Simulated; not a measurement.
# CO on a Na(110) slab cut from the Im-3m phase: bond length against height over the surface, part 2 of 2

How does the energy of CO on a Na(110) slab cut from the Im-3m phase (8 atoms of substrate and one adsorbate in a 2 × 2 cell) change over two coordinates at once? A grid of runs gives the map.

DFT PBE, scalar-relativistic, plane waves, PAW.

**7. A run with other settings**

input.yaml

```yaml
crystal:
  lattice:
    - [7.2665057608, 0.0, 0.0]
    - [-2.4221685869, 6.850927332, 0.0]
    - [0.0, 0.0, 20.9665385532]
  atoms:
    - { symbol: Na, position: [0.25, 0.25, 0.19078018] }
    - { symbol: Na, position: [0.25, 0.75, 0.19078018] }
    - { symbol: Na, position: [0.75, 0.25, 0.19078018] }
    - { symbol: Na, position: [0.75, 0.75, 0.19078018] }
    - { symbol: Na, position: [0.0, 0.0, 0.3322693699] }
    - { symbol: Na, position: [0.0, 0.5, 0.3322693699] }
    - { symbol: Na, position: [0.5, 0.0, 0.3322693699] }
    - { symbol: Na, position: [0.5, 0.5, 0.3322693699] }
    - { symbol: C, position: [0.0369619598, 0.8333333333, 0.4314750635] }
    - { symbol: O, position: [0.2963713736, 0.8333333333, 0.4314750635] }
basis:
  ecutwfc: 420
kpoints:
  mp_grid: { grid: [4, 4, 1], kspacing: 0.3 }
hamiltonian:
  xc: pbe
scf:
  occupations: { method: gaussian, width: 0.1 }
  max_iter: 100
output:
  forces: true
  eigenvalues: true
efield:
  axis: 3
  dipole_correction: true
  ramp_width: 0.04
```

Command:

```
> dft run input.yaml --threads 4 --pin off --max-ram 12288MiB --backend cpu --events-out ev --progress --plain --runs-dir out
```

The program printed:

```text
Error: invalid value for `kpoints.mp_grid.kspacing`: mutually exclusive with `grid` — set one or the other
```

Wall time 0.05 s (4 threads of Arm Neoverse V1, shared host); peak memory 0.07 GiB.

**8. Reading the log**

Nothing was computed: the input was turned down at the start. The line that matters: «invalid value for `kpoints.mp_grid.kspacing`: mutually exclusive with `grid` — set one or the other»

Look at the input: kpoints.mp_grid.kspacing is 0.3. No mesh follows from the k-point block as it stands.

The cure: delete kpoints.mp_grid.kspacing.

**9. The run at (1.309 Å, 1.12 Å)**

input.yaml

```yaml
crystal:
  lattice:
    - [7.2665057608, 0.0, 0.0]
    - [-2.4221685869, 6.850927332, 0.0]
    - [0.0, 0.0, 20.9665385532]
  atoms:
    - { symbol: Na, position: [0.25, 0.25, 0.19078018] }
    - { symbol: Na, position: [0.25, 0.75, 0.19078018] }
    - { symbol: Na, position: [0.75, 0.25, 0.19078018] }
    - { symbol: Na, position: [0.75, 0.75, 0.19078018] }
    - { symbol: Na, position: [0.0, 0.0, 0.3322693699] }
    - { symbol: Na, position: [0.0, 0.5, 0.3322693699] }
    - { symbol: Na, position: [0.5, 0.0, 0.3322693699] }
    - { symbol: Na, position: [0.5, 0.5, 0.3322693699] }
    - { symbol: C, position: [0.0765958649, 0.8333333333, 0.3856878203] }
    - { symbol: O, position: [0.2567374684, 0.8333333333, 0.3856878203] }
basis:
  ecutwfc: 420
kpoints:
  mp_grid: { grid: [4, 4, 1] }
hamiltonian:
  xc: pbe
scf:
  occupations: { method: gaussian, width: 0.1 }
output:
  forces: true
  eigenvalues: true
efield:
  axis: 3
  dipole_correction: true
  ramp_width: 0.04
```

Command:

```
> dft run input.yaml --threads 4 --pin off --max-ram 12288MiB --backend cpu --events-out ev --progress --plain --runs-dir out
```

The program printed (excerpt; [...] marks lines left out):

```text
[...]
SCF converged after 11 iterations
Free energy (F): -12704.777653 eV
[...]
E sigma→0 (E₀):  -12704.758115 eV
Entropy (-TS):   -0.039076 eV (-3.908 meV/atom)
Fermi energy:    -1.448801 eV
Dipole field:    D = -0.008868 V/Å  (p = -0.051154 e·Å, saw-weighted, corrected)
Work function:   Φ+ = 3.1503 eV   Φ− = 2.9643 eV
Levels:          The Fermi level and band energies are counted from a zero that moves with the ramp; work functions are not
[...]
--- Forces (eV/Å), atoms counted from 1 ---
  atom   1  Na     0.02359184     0.02293207     0.01623856
  atom   2  Na     0.00868651    -0.00383787    -0.05424163
  atom   3  Na    -0.02807049    -0.00002235     0.02206000
  atom   4  Na    -0.00417613    -0.01796765     0.02288124
  atom   5  Na    -2.62233617     2.89705294    -2.84574788
  atom   6  Na    -0.04138711    -0.15238495    -0.04547366
  atom   7  Na     0.50085935     0.47539546    -0.38004913
  atom   8  Na     0.07264963    -0.02280014    -0.03941002
[...]
--- Band table (eV; the first three rows and the last of 10) ---
[...]
```

It took 10 s on 4 threads of Arm Neoverse V1, shared host; peak memory 1.5 GiB.

From the log: work function 3.15 eV (top face), 2.96 eV (bottom face); dipole along +c -0.051 e·Å per cell.

**10. The run at (1.309 Å, 2.60 Å)**

input.yaml: that of step 9 with these lines changed.

```diff
@@ -14,4 +14,4 @@
     - { symbol: Na, position: [0.5, 0.5, 0.3322693699] }
-    - { symbol: C, position: [0.0765958649, 0.8333333333, 0.3856878203] }
-    - { symbol: O, position: [0.2567374684, 0.8333333333, 0.3856878203] }
+    - { symbol: C, position: [0.0765958649, 0.8333333333, 0.4562764869] }
+    - { symbol: O, position: [0.2567374684, 0.8333333333, 0.4562764869] }
 basis:
```

Command:

```
> dft run input.yaml --threads 4 --pin off --max-ram 12288MiB --backend cpu --events-out ev --progress --plain --runs-dir out
```

The program printed (excerpt; [...] marks lines left out):

```text
Warning: RAYON_NUM_THREADS=4 ignored (pool sized by the plan → 4); use --threads N
[...]
Pseudopotentials: kind: paw
Pseudopotential: Na, paw, valence charge 9, recommended cutoff 420 eV (normal), Na.paw
Pseudopotential: C, paw, valence charge 4, recommended cutoff 420 eV (normal), C.paw
Pseudopotential: O, paw, valence charge 6, recommended cutoff 420 eV (normal), O.paw
Functional definition: PBE
[...]
Crystal: 10 atoms, lattice volume = 1043.763 Å³
Basis set: ecut = 420 eV, 20359 PW (Γ), exchange–correlation on 100×100×288 points (8 copies of the dense FFT grid, shifted against one another)
Bands: 51, of which v1, the nominal top of the filled ones, is band 41 counted from 1 (40 counted from 0)
Symmetry: 1 space group operations
Space group: P1 (ITA 1), of the structure as read, at distance tolerance 1.0e-4 Å
k-points: 10 of 16 (time reversal used)
[...]
SCF converged after 10 iterations
Free energy (F): -12705.780867 eV
[...]
E sigma→0 (E₀):  -12705.764585 eV
Entropy (-TS):   -0.032564 eV (-3.256 meV/atom)
Fermi energy:    -1.588751 eV
Dipole field:    D = -0.028616 V/Å  (p = -0.165060 e·Å, saw-weighted, corrected)
Work function:   Φ+ = 3.5912 eV   Φ− = 2.9912 eV
Levels:          The Fermi level and band energies are counted from a zero that moves with the ramp; work functions are not
[...]
--- Forces (eV/Å), atoms counted from 1 ---
  atom   1  Na    -0.00397044     0.00704534     0.00288993
  atom   2  Na     0.00608358    -0.00691871    -0.00506013
  atom   3  Na     0.00253614    -0.00009203    -0.01184625
  atom   4  Na    -0.00450060    -0.00022041    -0.00548734
  atom   5  Na    -0.04307494    -0.01580458     0.07313322
  atom   6  Na    -0.03007588     0.00034849     0.03553991
  atom   7  Na    -0.01689795    -0.00176554     0.07701856
  atom   8  Na     0.02857528    -0.00923076     0.00027595
[...]
--- Band table (eV; the first three rows and the last of 10) ---
[...]
```

It took 9.9 s on 4 threads of Arm Neoverse V1, shared host; peak memory 1.5 GiB.

This gives work function 3.59 eV (top face), 2.99 eV (bottom face); dipole along +c -0.165 e·Å per cell.

**11. The run at (1.309 Å, 3.60 Å)**

input.yaml: that of step 10 with these lines changed.

```diff
@@ -14,4 +14,4 @@
     - { symbol: Na, position: [0.5, 0.5, 0.3322693699] }
-    - { symbol: C, position: [0.0765958649, 0.8333333333, 0.4562764869] }
-    - { symbol: O, position: [0.2567374684, 0.8333333333, 0.4562764869] }
+    - { symbol: C, position: [0.0765958649, 0.8333333333, 0.5039715319] }
+    - { symbol: O, position: [0.2567374684, 0.8333333333, 0.5039715319] }
 basis:
```

Command:

```
> dft run input.yaml --threads 4 --pin off --max-ram 12288MiB --backend cpu --events-out ev --progress --plain --runs-dir out
```

The program printed (excerpt; [...] marks lines left out):

```text
[...]
SCF converged after 10 iterations
Free energy (F): -12705.645962 eV
[...]
E sigma→0 (E₀):  -12705.630858 eV
Entropy (-TS):   -0.030209 eV (-3.021 meV/atom)
Fermi energy:    -1.583884 eV
Dipole field:    D = -0.032694 V/Å  (p = -0.188586 e·Å, saw-weighted, corrected)
Work function:   Φ+ = 3.6308 eV   Φ− = 2.9453 eV
Levels:          The Fermi level and band energies are counted from a zero that moves with the ramp; work functions are not
[...]
--- Forces (eV/Å), atoms counted from 1 ---
  atom   1  Na    -0.00311551     0.00082248    -0.00665888
  atom   2  Na    -0.00029123    -0.00231254    -0.00617334
  atom   3  Na     0.00285296     0.00083260    -0.01120099
  atom   4  Na     0.00056242     0.00062807    -0.01252690
  atom   5  Na    -0.00486636    -0.01163977     0.05799884
  atom   6  Na    -0.01030696     0.00409952     0.02900514
  atom   7  Na    -0.00164482     0.00214345     0.03333447
  atom   8  Na     0.00959049    -0.00131903     0.01741526
[...]
--- Band table (eV; the first three rows and the last of 10) ---
[...]
```

It took 9.7 s on 4 threads of Arm Neoverse V1, shared host; peak memory 1.5 GiB.

Read from this run: work function 3.63 eV (top face), 2.95 eV (bottom face); dipole along +c -0.189 e·Å per cell.

**12. Grid point (3.040 Å, 1.44 Å)**

input.yaml: that of step 11 with these lines changed.

```diff
@@ -14,4 +14,4 @@
     - { symbol: Na, position: [0.5, 0.5, 0.3322693699] }
-    - { symbol: C, position: [0.0765958649, 0.8333333333, 0.5039715319] }
-    - { symbol: O, position: [0.2567374684, 0.8333333333, 0.5039715319] }
+    - { symbol: C, position: [-0.0425122771, 0.8333333333, 0.4009502347] }
+    - { symbol: O, position: [0.3758456104, 0.8333333333, 0.4009502347] }
 basis:
```

Command:

```
> dft run input.yaml --threads 4 --pin off --max-ram 12288MiB --backend cpu --events-out ev --progress --plain --runs-dir out
```

The program printed (excerpt; [...] marks lines left out):

```text
Warning: RAYON_NUM_THREADS=4 ignored (pool sized by the plan → 4); use --threads N
[...]
Pseudopotentials: kind: paw
Pseudopotential: Na, paw, valence charge 9, recommended cutoff 420 eV (normal), Na.paw
Pseudopotential: C, paw, valence charge 4, recommended cutoff 420 eV (normal), C.paw
Pseudopotential: O, paw, valence charge 6, recommended cutoff 420 eV (normal), O.paw
Functional definition: PBE
[...]
Crystal: 10 atoms, lattice volume = 1043.763 Å³
Basis set: ecut = 420 eV, 20359 PW (Γ), exchange–correlation on 100×100×288 points (8 copies of the dense FFT grid, shifted against one another)
Bands: 51, of which v1, the nominal top of the filled ones, is band 41 counted from 1 (40 counted from 0)
Symmetry: 1 space group operations
Space group: P1 (ITA 1), of the structure as read, at distance tolerance 1.0e-4 Å
k-points: 10 of 16 (time reversal used)
[...]
SCF converged after 13 iterations
Free energy (F): -12697.990646 eV
[...]
E sigma→0 (E₀):  -12697.963438 eV
Entropy (-TS):   -0.054416 eV (-5.442 meV/atom)
Fermi energy:    -2.474068 eV
Dipole field:    D = -0.125657 V/Å  (p = -0.724813 e·Å, saw-weighted, corrected)
Work function:   Φ+ = 5.5614 eV   Φ− = 2.9268 eV
Levels:          The Fermi level and band energies are counted from a zero that moves with the ramp; work functions are not
[...]
--- Forces (eV/Å), atoms counted from 1 ---
  atom   1  Na     0.01045406     0.01784530     0.00323157
  atom   2  Na     0.00338382    -0.00726712    -0.01688018
  atom   3  Na    -0.01722270     0.00512321    -0.00472237
  atom   4  Na     0.01620635    -0.01537701     0.02268372
  atom   5  Na    -0.05651061     3.01869123    -3.70646788
  atom   6  Na     0.06820218     0.65496949     0.60338480
  atom   7  Na     0.56349764     1.23196236    -1.30588090
  atom   8  Na    -0.11201940     0.55430974     0.54109331
[...]
--- Band table (eV; the first three rows and the last of 10) ---
[...]
```

Run time: 11 s. Hardware: 4 threads of Arm Neoverse V1, shared host; peak memory 1.5 GiB.

Read from this run: work function 5.56 eV (top face), 2.93 eV (bottom face); dipole along +c -0.725 e·Å per cell.

**13. The map**

37 points were computed, and 27 have no value (skipped by design, atoms too close, or no result). Energies in eV, from the lowest computed point:

| height of the CO axis above the plane of Na5 (Å) ↓, distance C9-O10 (Å) → | 1.040 | 1.140 | 1.309 | 1.571 | 1.885 | 2.239 | 2.625 | 3.040 |
| --- | --- | --- | --- | --- | --- | --- | --- | --- |
| 3.60 | 0.7 | 0.0 | 1.0 | 3.9 | – | – | – | – |
| 3.00 | 0.7 | 0.0 | 1.0 | 3.6 | – | – | – | – |
| 2.60 | 0.8 | 0.1 | 0.9 | 3.4 | – | – | – | – |
| 2.08 | 1.1 | 0.2 | 0.8 | 3.0 | 5.3 | – | – | – |
| 1.76 | 1.3 | 0.4 | 0.9 | 2.9 | 5.1 | 6.7 | 7.6 | 8.2 |
| 1.44 | 1.7 | 0.8 | 1.2 | 3.1 | 5.3 | 6.9 | 8.0 | 8.7 |
| 1.12 | 2.5 | 1.5 | 1.9 | 4.0 | – | – | – | – |
| 0.80 | – | – | – | – | – | – | – | – |

Geometry at the lowest point:

```xyz
10
Lattice="7.267 0.000 0.000 -2.422 6.851 0.000 0.000 0.000 20.967" Properties=species:S:1:pos:R:3 pbc="T T T"
Na    1.211    1.713    4.000
Na    0.000    5.138    4.000
Na    4.844    1.713    4.000
Na    3.633    5.138    4.000
Na    0.000    0.000    6.966
Na   -1.211    3.425    6.966
Na    3.633    0.000    6.966
Na    2.422    3.425    6.966
C    -1.377    5.709   10.566
O    -0.237    5.709   10.566
```

**14. Results**

The summary covers parts 1 to 2.

```
                                            quantity                                       value
                                        lowest point                           (1.140 Å, 3.60 Å)
highest computed point (blank points may lie higher)  (3.040 Å, 1.44 Å), 8.7 eV above the lowest
                                 time for all points           6.7 min on 4 threads, shared host
      step 7, run with kspacing 0.3 (against step 6)                                     refused
```

What this shows: The lowest computed point is at (1.140 Å, 3.60 Å). It lies at the edge of the scanned range, so the true minimum may lie outside. The highest computed point, (3.040 Å, 1.44 Å), lies 8.7 eV above the lowest. The runs have no spin polarisation; an open-shell atom or a torn bond's fragment regains its moment more than about 2.3 Å from its partners, so points where that holds lie too high, by up to some tenths of an eV; an intact closed-shell molecule is not affected. Spin polarisation is off in the runs that give these values; a magnetic solution could lie lower.
